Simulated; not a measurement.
# Rh: a listed cell, distorted in several ways, part 2 of 2

Aim: see how energy, forces, stress and gap of Rh answer to random distortions, further strains and shifts, distortions that keep the symmetry, other functionals. Nothing is relaxed unless a step says so.

DFT PBE, scalar-relativistic, plane waves, PAW. Earlier steps stand in the parts before.

## Step 7: A change within the space group

The change: strain xx, yy, zz, yz, xz, xy = -2.7, -2.7, -2.7, +0.0, +0.0, +0.0 %.

Contents of input.yaml:

```yaml
crystal:
  lattice:
    - [0.0, 1.8508736925, 1.8508736925]
    - [1.8508736925, 0.0, 1.8508736925]
    - [1.8508736925, 1.8508736925, 0.0]
  atoms:
    - { symbol: Rh, position: [0.0, 0.0, 0.0] }
basis:
  ecutwfc: 420
kpoints:
  mp_grid: { grid: [18, 18, 18] }
hamiltonian:
  xc: pbe
scf:
  occupations: { method: gaussian, width: 0.1 }
output:
  forces: true
  stress: true
  eigenvalues: true
```

Started as:

```
$ dft run input.yaml --threads 1 --pin off --max-ram 1331MiB --backend cpu --events-out ev --progress --plain --runs-dir out
```

Output (excerpt; [...] marks lines left out):

```text
Warning: RAYON_NUM_THREADS=1 ignored (pool sized by the plan → 1); use --threads N
[...]
Pseudopotentials: kind: paw
Pseudopotential: Rh, paw, valence charge 17, recommended cutoff 420 eV (normal), Rh.paw
Functional definition: PBE
[...]
Crystal: 1 atoms, lattice volume = 12.681 Å³
Basis set: ecut = 420 eV, 259 PW (Γ), exchange–correlation on 36×36×36 points (8 copies of the dense FFT grid, shifted against one another)
Bands: 13, of which v1, the nominal top of the filled ones, is band 9 counted from 1 (8 counted from 0)
Symmetry: 48 space group operations
Space group: Fm-3m (ITA 225), of the structure as read, at distance tolerance 2.3e-5 Å
k-points: 195 of 5832
[...]
SCF iter   1: F=—  HF=-6402.760756 eV  |F-HF|=—  |Δ(HF+E_count)|=         —  Δρ=3.23e-3  dr2=3.91e-4  ethr=1.77e-3  ⟨swp⟩=5.0  Hψ=14089  notcnv=0
[...]
SCF iter   6: F=-6402.761079 eV  HF=-6402.761079 eV  |F-HF|=1.17e-10  |Δ(HF+E_count)|=  8.14e-10  Δρ=1.93e-6  dr2=2.26e-10  ethr=1.40e-11  ⟨swp⟩=2.2  Hψ=8464  notcnv=0
[...]
SCF converged after 6 iterations
Free energy (F): -6402.761079 eV
[...]
E sigma→0 (E₀):  -6402.758097 eV
Entropy (-TS):   -0.005965 eV (-5.965 meV/atom)
Fermi energy:    24.823346 eV
[...]
--- Forces (eV/Å), atoms counted from 1 ---
  atom   1  Rh     0.00000000    -0.00000000    -0.00000000
[...]
--- Stress (GPa, compression-positive) ---
       34.179813      -0.000000       0.000000
        0.000000      34.179813      -0.000000
        0.000000       0.000000      34.179813
  P = ⅓ Tr σ = 34.1798 GPa (341.798 kbar)
--- Band table (eV; the first three rows and the last of 195) ---
  k-point 0: bands = ["-54.3350", "-21.6835", "-21.6835", "-21.6835", "16.2483", "21.3194", "21.3194", "21.3194", "23.6890", "23.6890", "40.4969", "46.2643", "46.2643"]
[...]
```

It took 4.4 s on 1 thread of an x86-64 CPU, shared host; peak memory 0.32 GiB.

## Step 8: A distortion that keeps the symmetry

The change: strain xx, yy, zz, yz, xz, xy = +3.7, +3.7, +3.7, +0.0, +0.0, +0.0 %.

Contents of input.yaml:

```yaml
crystal:
  lattice:
    - [0.0, 1.971831288, 1.971831288]
    - [1.971831288, 0.0, 1.971831288]
    - [1.971831288, 1.971831288, 0.0]
  atoms:
    - { symbol: Rh, position: [0.0, 0.0, 0.0] }
basis:
  ecutwfc: 420
kpoints:
  mp_grid: { grid: [18, 18, 18] }
hamiltonian:
  xc: pbe
scf:
  occupations: { method: gaussian, width: 0.1 }
output:
  forces: true
  stress: true
  eigenvalues: true
  populations: true
```

Started as:

```
$ dft run input.yaml --threads 1 --pin off --max-ram 1331MiB --backend cpu --events-out ev --progress --plain --runs-dir out
```

Output (excerpt; [...] marks lines left out):

```text
Warning: RAYON_NUM_THREADS=1 ignored (pool sized by the plan → 1); use --threads N
[...]
[... 3 set-up lines as earlier in the session ...]
[...]
Crystal: 1 atoms, lattice volume = 15.333 Å³
Basis set: ecut = 420 eV, 307 PW (Γ), exchange–correlation on 40×40×40 points (8 copies of the dense FFT grid, shifted against one another)
Bands: 13, of which v1, the nominal top of the filled ones, is band 9 counted from 1 (8 counted from 0)
[... 2 set-up lines as earlier in the session ...]
k-points: 195 of 5832
[...]
SCF iter   1: F=—  HF=-6402.813097 eV  |F-HF|=—  |Δ(HF+E_count)|=         —  Δρ=2.91e-3  dr2=1.71e-4  ethr=1.77e-3  ⟨swp⟩=4.9  Hψ=13956  notcnv=0
[...]
SCF iter   6: F=-6402.813013 eV  HF=-6402.813013 eV  |F-HF|=4.83e-9  |Δ(HF+E_count)|=   1.10e-8  Δρ=9.07e-6  dr2=7.87e-9  ethr=1.51e-10  ⟨swp⟩=2.6  Hψ=8063  notcnv=0
[...]
SCF converged after 6 iterations
Free energy (F): -6402.813013 eV
[...]
E sigma→0 (E₀):  -6402.808838 eV
Entropy (-TS):   -0.008350 eV (-8.350 meV/atom)
Fermi energy:    19.424393 eV
[...]
--- Forces (eV/Å), atoms counted from 1 ---
  atom   1  Rh    -0.00000000    -0.00000000    -0.00000000
[...]
--- Stress (GPa, compression-positive) ---
      -17.956450       0.000000       0.000000
       -0.000000     -17.956450      -0.000000
       -0.000000       0.000000     -17.956450
  P = ⅓ Tr σ = -17.9564 GPa (-179.564 kbar)
--- Band table (eV; the first three rows and the last of 195) ---
  k-point 0: bands = ["-59.1533", "-26.7397", "-26.7397", "-26.7397", "12.2440", "16.8220", "16.8220", "16.8220", "18.5747", "18.5747", "35.2758", "40.0456", "40.0456"]
[...]
--- Löwdin populations: 1 site ---
  site symbol       q [e]
     0     Rh     16.8993
  spilling = 0.005922 (of n_electrons = 17.000000)
```

Run time: 5.6 s. Hardware: 1 thread of an x86-64 CPU, shared host; peak memory 0.33 GiB.

Site by site:

| atom | Löwdin electrons |
| --- | --- |
| Rh1 | 16.90 |

## Step 9: A random distortion, cell strained

What differs from the listed cell: strain xx, yy, zz, yz, xz, xy = +1.3, +0.8, -1.1, +2.0, -0.9, +1.4 %.

Contents of input.yaml:

```yaml
crystal:
  lattice:
    - [0.007910448, 1.954603245, 1.918131516]
    - [1.908509673, 0.0639110955, 1.8621308685]
    - [1.952359416, 1.9424523405, 0.0200613525]
  atoms:
    - { symbol: Rh, position: [0.0, 0.0, 0.0] }
basis:
  ecutwfc: 420
kpoints:
  mp_grid: { grid: [16, 16, 16] }
hamiltonian:
  xc: pbe
scf:
  occupations: { method: gaussian, width: 0.1 }
output:
  forces: true
  stress: true
  eigenvalues: true
  populations: true
```

Started as:

```
$ dft run input.yaml --threads 1 --pin off --max-ram 1331MiB --backend cpu --events-out ev --progress --plain --runs-dir out
```

Output (excerpt; [...] marks lines left out):

```text
Warning: RAYON_NUM_THREADS=1 ignored (pool sized by the plan → 1); use --threads N
[...]
[... 3 set-up lines as earlier in the session ...]
[...]
Crystal: 1 atoms, lattice volume = 13.874 Å³
Basis set: ecut = 420 eV, 277 PW (Γ), exchange–correlation on 40×36×40 points (8 copies of the dense FFT grid, shifted against one another)
Bands: 13, of which v1, the nominal top of the filled ones, is band 9 counted from 1 (8 counted from 0)
[... 2 set-up lines as earlier in the session ...]
k-points: 2052 of 4096
[...]
SCF iter   1: F=—  HF=-6402.863378 eV  |F-HF|=—  |Δ(HF+E_count)|=         —  Δρ=4.77e-3  dr2=7.14e-4  ethr=1.77e-3  ⟨swp⟩=4.9  Hψ=148071  notcnv=0
[...]
SCF iter   6: F=-6402.863468 eV  HF=-6402.863468 eV  |F-HF|=1.15e-8  |Δ(HF+E_count)|=   1.91e-8  Δρ=1.51e-5  dr2=2.27e-8  ethr=5.88e-10  ⟨swp⟩=4.8  Hψ=87650  notcnv=0
[...]
SCF converged after 6 iterations
Free energy (F): -6402.863468 eV
[...]
E sigma→0 (E₀):  -6402.859432 eV
Entropy (-TS):   -0.008072 eV (-8.072 meV/atom)
Fermi energy:    22.123858 eV
[...]
--- Forces (eV/Å), atoms counted from 1 ---
  atom   1  Rh     0.00000000     0.00000000     0.00000000
[...]
--- Stress (GPa, compression-positive) ---
        1.565213      -4.982818       3.968408
       -4.982819       3.385205      -8.195187
        3.968407      -8.195183       7.501912
  P = ⅓ Tr σ = 4.1508 GPa (41.508 kbar)
--- Band table (eV; the first three rows and the last of 2052) ---
  k-point 0: bands = ["-56.7151", "-24.1999", "-24.1983", "-24.1781", "14.2390", "18.8117", "18.9388", "19.4939", "21.0478", "21.3209", "37.9270", "42.5793", "42.9380"]
[...]
--- Löwdin populations: 1 site ---
  site symbol       q [e]
     0     Rh     16.8972
  spilling = 0.006049 (of n_electrons = 17.000000)
```

Wall time 61 s (1 thread of an x86-64 CPU, shared host); peak memory 0.63 GiB.

By site:

| atom | Löwdin electrons |
| --- | --- |
| Rh1 | 16.90 |

## Step 10: Random moves and strain, cell strained

Against the listed cell: strain xx, yy, zz, yz, xz, xy = +2.5, +2.8, +1.2, -0.1, -0.8, -0.4 %.

Contents of input.yaml:

```yaml
crystal:
  lattice:
    - [-0.0227615535, 1.9532151135, 1.9224100035]
    - [1.935473652, -0.009583812, 1.909232262]
    - [1.9414635345, 1.9460272545, -0.0155736945]
  atoms:
    - { symbol: Rh, position: [0.0, 0.0, 0.0] }
basis:
  ecutwfc: 420
kpoints:
  mp_grid: { grid: [16, 16, 16] }
hamiltonian:
  xc: pbe
scf:
  occupations: { method: gaussian, width: 0.1 }
output:
  forces: true
  stress: true
  eigenvalues: true
```

Started as:

```
$ dft run input.yaml --threads 1 --pin off --max-ram 1331MiB --backend cpu --events-out ev --progress --plain --runs-dir out
```

Output (excerpt; [...] marks lines left out):

```text
Warning: RAYON_NUM_THREADS=1 ignored (pool sized by the plan → 1); use --threads N
[...]
[... 3 set-up lines as earlier in the session ...]
[...]
Crystal: 1 atoms, lattice volume = 14.660 Å³
Basis set: ecut = 420 eV, 283 PW (Γ), exchange–correlation on 40×40×40 points (8 copies of the dense FFT grid, shifted against one another)
Bands: 13, of which v1, the nominal top of the filled ones, is band 9 counted from 1 (8 counted from 0)
[... 2 set-up lines as earlier in the session ...]
k-points: 2052 of 4096
[...]
SCF iter   1: F=—  HF=-6402.869030 eV  |F-HF|=—  |Δ(HF+E_count)|=         —  Δρ=3.16e-3  dr2=2.87e-4  ethr=1.77e-3  ⟨swp⟩=4.9  Hψ=147679  notcnv=0
[...]
SCF iter   6: F=-6402.869051 eV  HF=-6402.869051 eV  |F-HF|=3.12e-9  |Δ(HF+E_count)|=   2.68e-8  Δρ=6.60e-6  dr2=5.21e-9  ethr=2.67e-10  ⟨swp⟩=2.6  Hψ=99827  notcnv=0
[...]
SCF converged after 6 iterations
Free energy (F): -6402.869051 eV
[...]
E sigma→0 (E₀):  -6402.864906 eV
Entropy (-TS):   -0.008289 eV (-8.289 meV/atom)
Fermi energy:    20.597953 eV
[...]
--- Forces (eV/Å), atoms counted from 1 ---
  atom   1  Rh     0.00000000     0.00000000     0.00000000
[...]
--- Stress (GPa, compression-positive) ---
      -10.381368       1.290686       2.405829
        1.290687     -10.941543       0.225092
        2.405829       0.225092      -7.741247
  P = ⅓ Tr σ = -9.6881 GPa (-96.881 kbar)
--- Band table (eV; the first three rows and the last of 2052) ---
  k-point 0: bands = ["-58.0827", "-25.6283", "-25.6273", "-25.6208", "13.1092", "17.7107", "17.7877", "17.9609", "19.6215", "19.7934", "36.4524", "41.1550", "41.3717"]
[...]
```

Wall time 48 s (1 thread of an x86-64 CPU, shared host); peak memory 0.67 GiB.

## Step 11: Results

This closing draws on all 2 parts.

```
step                                          case  energy (meV/atom)  pressure (GPa)  largest force (eV/Å)  gap on the mesh (eV)
   2          a distortion that keeps the symmetry               +0.0           -15.5                  0.00                  0.00
   3  another functional, on a distorted cell: LDA                n/a           -20.4                  0.00                  0.00
   4               a change within the space group              -49.9            -5.4                  0.00                  0.00
   5        random moves and strain, cell strained             -21.5*            14.4                  0.00                  0.00
   6                a distortion of lower symmetry             +226.8             1.8                  0.00                  0.00
   7               a change within the space group              +75.0            34.2                  0.00                  0.00
   8          a distortion that keeps the symmetry              +24.2           -18.0                  0.00                  0.00
   9            a random distortion, cell strained             -26.4*             4.2                  0.00                  0.00
  10        random moves and strain, cell strained             -31.9*            -9.7                  0.00                  0.00
```

Energies are counted from step 2, with the smearing taken to zero; a star marks another k mesh, which can shift energies by itself, so starred rows don't rank against the others. Other atoms or functionals have another zero of energy (n/a). A gap of 0.00 means none on the mesh at this level.

What this shows: With one atom in the cell, moving it shifts the whole crystal, so no force arises from that. The distorted cells of the listed formula and level show no gap on the mesh.
